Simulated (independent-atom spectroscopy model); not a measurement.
# Characterising MnSn2 on paper

Aim: from the formula and density of MnSn2, work out its core-loss edges, its photoelectron survey, its fluorescence spectrum and its electron mean free paths.

Program: independent-atom spectroscopy model, version 2. Model: independent atoms, textbook formulas over atomic cross sections; no chemical shifts or fine structure; level and line energies, yields and scattering factors come from tables. All values are calculated, but those marked as tabulated.

### 1 What is given

| Property | Result |
| --- | --- |
| formula | MnSn2 |
| density | 8.103 g/cm³ (from a deposited cell) |
| molar mass | 292.36 g/mol |
| atoms per volume | 50.1 per nm³ |

| element | atoms (%) | mass (%) |
| --- | --- | --- |
| Mn | 33.3 | 18.8 |
| Sn | 66.7 | 81.2 |

### 2 EELS edges

Model: core-loss signal of a thin specimen = atoms x partial cross section (first Born, Dirac-Hartree-Slater continuum), each subshell from its own tabulated edge; single scattering, no white lines; K, p, d and f edges from 35 to 3200 eV, the lower partner alone where a pair is split widely.

Input values:

```json
{
  "elements": ["Mn", "Sn"],
  "counts": [1, 2],
  "density": 8.103,
  "beam_energy": 100,
  "collection_angle": 10,
  "window": 100
}
```

Units: density in g/cm³, beam_energy in keV, collection_angle in mrad, window in eV.

Values from the result record (blanks as "-"):

```text
{
  "status": "converged",
  "edge_element": ["Mn", "Sn", "Sn", "Mn", "Sn"],
  "edge_name": ["M23", "N23", "M45", "L23", "M3"],
  "edge_energy [eV]": [47.2, 83.6, 484.9, 638.7, 714.6],
  "edge_cross_section [b]": [48808.0, 21746.0, 10500.0, 2895.1, 620.42],
  "edge_signal [% of strongest]": [100.0, 89.106, 43.025, 5.9315, 2.5423]
}
```

Spectrum (EELS), without widths or background.

```
Mn M23 47.20       100 ################################
Sn N23 83.60      89.1 ###############################
Sn M45 484.9      43.0 ##########################
Mn L23 638.7      5.93 ###########
 Sn M3 714.6      2.54 #####
```
(bars on a logarithmic scale, % of the strongest)

### 3 XPS survey

Model: photoelectron survey: area = atoms x Dirac-Hartree-Slater cross section x dipole angular factor (unpolarised) x TPP-2M path with the stated gap; tabulated elemental binding energies, no chemical shifts, flat transmission; full shells over 14 eV, above 150 eV kinetic energy and 1 percent.

Input values:

```json
{
  "elements": ["Mn", "Sn"],
  "counts": [1, 2],
  "density": 8.103,
  "photon_energy": 1253.6,
  "source_analyser_angle": 54.7,
  "valence_electrons": 15,
  "tpp_gap_parameter": 0.0
}
```

Units: density in g/cm³, photon_energy in eV, source_analyser_angle in degrees, tpp_gap_parameter in eV.

Values from the result record (blanks as "-"):

```text
{
  "status": "converged",
  "peak_element": ["Sn", "Sn", "Mn", "Mn", "Sn", "Sn", "Sn", "Sn", "Mn", "Mn", "Sn", "Sn", "Mn", "Sn"],
  "peak_orbital": ["4d5/2", "4d3/2", "3p", "3s", "4p", "4s", "3d5/2", "3d3/2", "2p3/2", "2p1/2", "3p3/2", "3p1/2", "2s", "3s"],
  "peak_binding [eV]": [23.9, 24.9, 47.2, 82.3, 83.6, 137.1, 484.9, 493.2, 638.7, 649.9, 714.6, 756.5, 769.1, 884.7],
  "peak_area [% of strongest]": [14.921, 10.351, 6.5303, 2.7429, 21.165, 6.0168, 100.0, 68.293, 25.896, 13.191, 41.669, 18.768, 8.8686, 11.123]
}
```

With kinetic energies (work function left out):

| peak | binding (eV) | kinetic (eV) | area (%) |
| --- | --- | --- | --- |
| Sn 4d5/2 | 23.9 | 1229.7 | 14.9 |
| Sn 4d3/2 | 24.9 | 1228.7 | 10.4 |
| Mn 3p | 47.2 | 1206.4 | 6.53 |
| Mn 3s | 82.3 | 1171.3 | 2.74 |
| Sn 4p | 83.6 | 1170.0 | 21.2 |
| Sn 4s | 137.1 | 1116.5 | 6.02 |
| Sn 3d5/2 | 484.9 | 768.7 | 100 |
| Sn 3d3/2 | 493.2 | 760.4 | 68.3 |
| Mn 2p3/2 | 638.7 | 614.9 | 25.9 |
| Mn 2p1/2 | 649.9 | 603.7 | 13.2 |
| Sn 3p3/2 | 714.6 | 539.0 | 41.7 |
| Sn 3p1/2 | 756.5 | 497.1 | 18.8 |
| Mn 2s | 769.1 | 484.5 | 8.87 |
| Sn 3s | 884.7 | 368.9 | 11.1 |

Spectrum (XPS); heights are relative areas.

```
Sn 4d5/2 23.90      14.9 #####
Sn 4d3/2 24.90      10.4 ###
   Mn 3p 47.20      6.53 ##
   Mn 3s 82.30      2.74 #
   Sn 4p 83.60      21.2 #######
   Sn 4s 137.1      6.02 ##
Sn 3d5/2 484.9       100 ################################
Sn 3d3/2 493.2      68.3 ######################
Mn 2p3/2 638.7      25.9 ########
Mn 2p1/2 649.9      13.2 ####
Sn 3p3/2 714.6      41.7 #############
Sn 3p1/2 756.5      18.8 ######
   Mn 2s 769.1      8.87 ###
   Sn 3s 884.7      11.1 ####
```
(% of the strongest)

### 4 X-ray fluorescence of a thick sample

Model: primary fluorescence of a thick sample under monochromatic X-rays (Sherman equation, cascade cross sections of xraylib); no secondary enhancement or detector response; lines over 1 keV and 0.3 percent, close pairs merged; depth is the 1/e depth of the way in and out.

Input values:

```json
{
  "elements": ["Mn", "Sn"],
  "counts": [1, 2],
  "density": 8.103,
  "photon_energy": 59.54,
  "incidence_angle": 90,
  "take_off_angle": 30
}
```

Units: density in g/cm³, photon_energy in keV, incidence_angle in degrees, take_off_angle in degrees.

Values from the result record (blanks as "-"):

```text
{
  "status": "converged",
  "line_element": ["Sn", "Sn", "Sn", "Sn"],
  "line_name": ["Ka2", "Ka1", "Kb1+3", "Kb2"],
  "line_energy [keV]": [25.044, 25.271, 28.471, 29.112],
  "line_intensity [% of strongest]": [52.427, 100.0, 36.099, 7.0813],
  "line_depth [um]": [42.387, 43.231, 55.492, 58.004]
}
```

Spectrum (XRF); heights are relative areas.

```
  Sn Kα2 25.04      52.4 #################
  Sn Kα1 25.27       100 ################################
Sn Kβ1+3 28.47      36.1 ############
  Sn Kβ2 29.11      7.08 ##
```
(% of the strongest)

### 5 Inelastic and elastic paths

Model: electron mean free paths: inelastic by TPP-2M with the stated gap parameter, elastic and transport from Dirac partial-wave cross sections of free atoms, attenuation length as the inelastic path times 1 - 0.738 albedo.

Input values:

```json
{
  "elements": ["Mn", "Sn"],
  "counts": [1, 2],
  "density": 8.103,
  "electron_energy": [200.0, 300.0, 700.0, 1000.0, 1130.0, 2000.0, 2510.0, 8000.0],
  "valence_electrons": 15,
  "tpp_gap_parameter": 0.0
}
```

Units: density in g/cm³, electron_energy in eV, tpp_gap_parameter in eV.

Values from the result record (blanks as "-"):

```text
{
  "status": "converged",
  "inelastic [nm]": [0.67154, 0.84503, 1.4927, 1.9407, 2.128, 3.3128, 3.9692, 10.292],
  "elastic [nm]": [0.40581, 0.46608, 0.69838, 0.8372, 0.89218, 1.207, 1.3713, 2.7715],
  "transport [nm]": [1.0821, 1.3673, 2.8709, 4.2678, 4.9536, 10.158, 13.841, 74.528],
  "albedo": [0.38295, 0.38197, 0.34208, 0.31259, 0.3005, 0.24593, 0.22286, 0.12134],
  "attenuation_length [nm]": [0.48175, 0.60682, 1.1159, 1.493, 1.6561, 2.7116, 3.3164, 9.3701],
  "plasmon_energy [eV]": 18.571
}
```

| energy (eV) | inelastic (nm) | elastic (nm) | transport (nm) | 3 × attenuation length (nm) |
| --- | --- | --- | --- | --- |
| 200.0 | 0.672 | 0.406 | 1.08 | 1.45 |
| 300.0 | 0.845 | 0.466 | 1.37 | 1.82 |
| 700.0 | 1.49 | 0.698 | 2.87 | 3.35 |
| 1000 | 1.94 | 0.837 | 4.27 | 4.48 |
| 1130 | 2.13 | 0.892 | 4.95 | 4.97 |
| 2000 | 3.31 | 1.21 | 10.2 | 8.13 |
| 2510 | 3.97 | 1.37 | 13.8 | 9.95 |
| 8000 | 10.3 | 2.77 | 74.5 | 28.1 |

### 6 Outcome

```
                    quantity               value
         strongest loss edge    Mn M23, 47.20 eV
strongest photoelectron peak  Sn 3d5/2, 484.9 eV
 strongest fluorescence line   Sn Kα1, 25.27 keV
          depth of that line             43.2 μm
   inelastic path at 1000 eV             1.94 nm
    attenuation length there             1.49 nm
free-electron plasmon energy             18.6 eV
```

**Reading.** The strongest feature of the loss spectrum is Mn M23 at 47.20 eV. With 67 % of the atoms, Sn carries 56 % of the listed signal. Sn N23 follows closely at 89 %. In the survey the strongest is Sn 3d5/2 at 484.9 eV; Sn gives 84 % of the summed signal with 67 % of the atoms. Mn 3s and Sn 4p lie only 1.3 eV apart and may overlap. In the fluorescence the strongest is Sn Kα1 at 25.27 keV; Sn gives 100 % of the summed signal with 67 % of the atoms. Mn shows nothing within the model's range and threshold. Three attenuation lengths at 1000 eV make 4.5 nm, the depth that gives 95 % of the signal at normal exit. Above that the inelastic path grows about as energy to the power 0.80. Independent atoms give no chemical shifts, near-edge structure or detector effects.
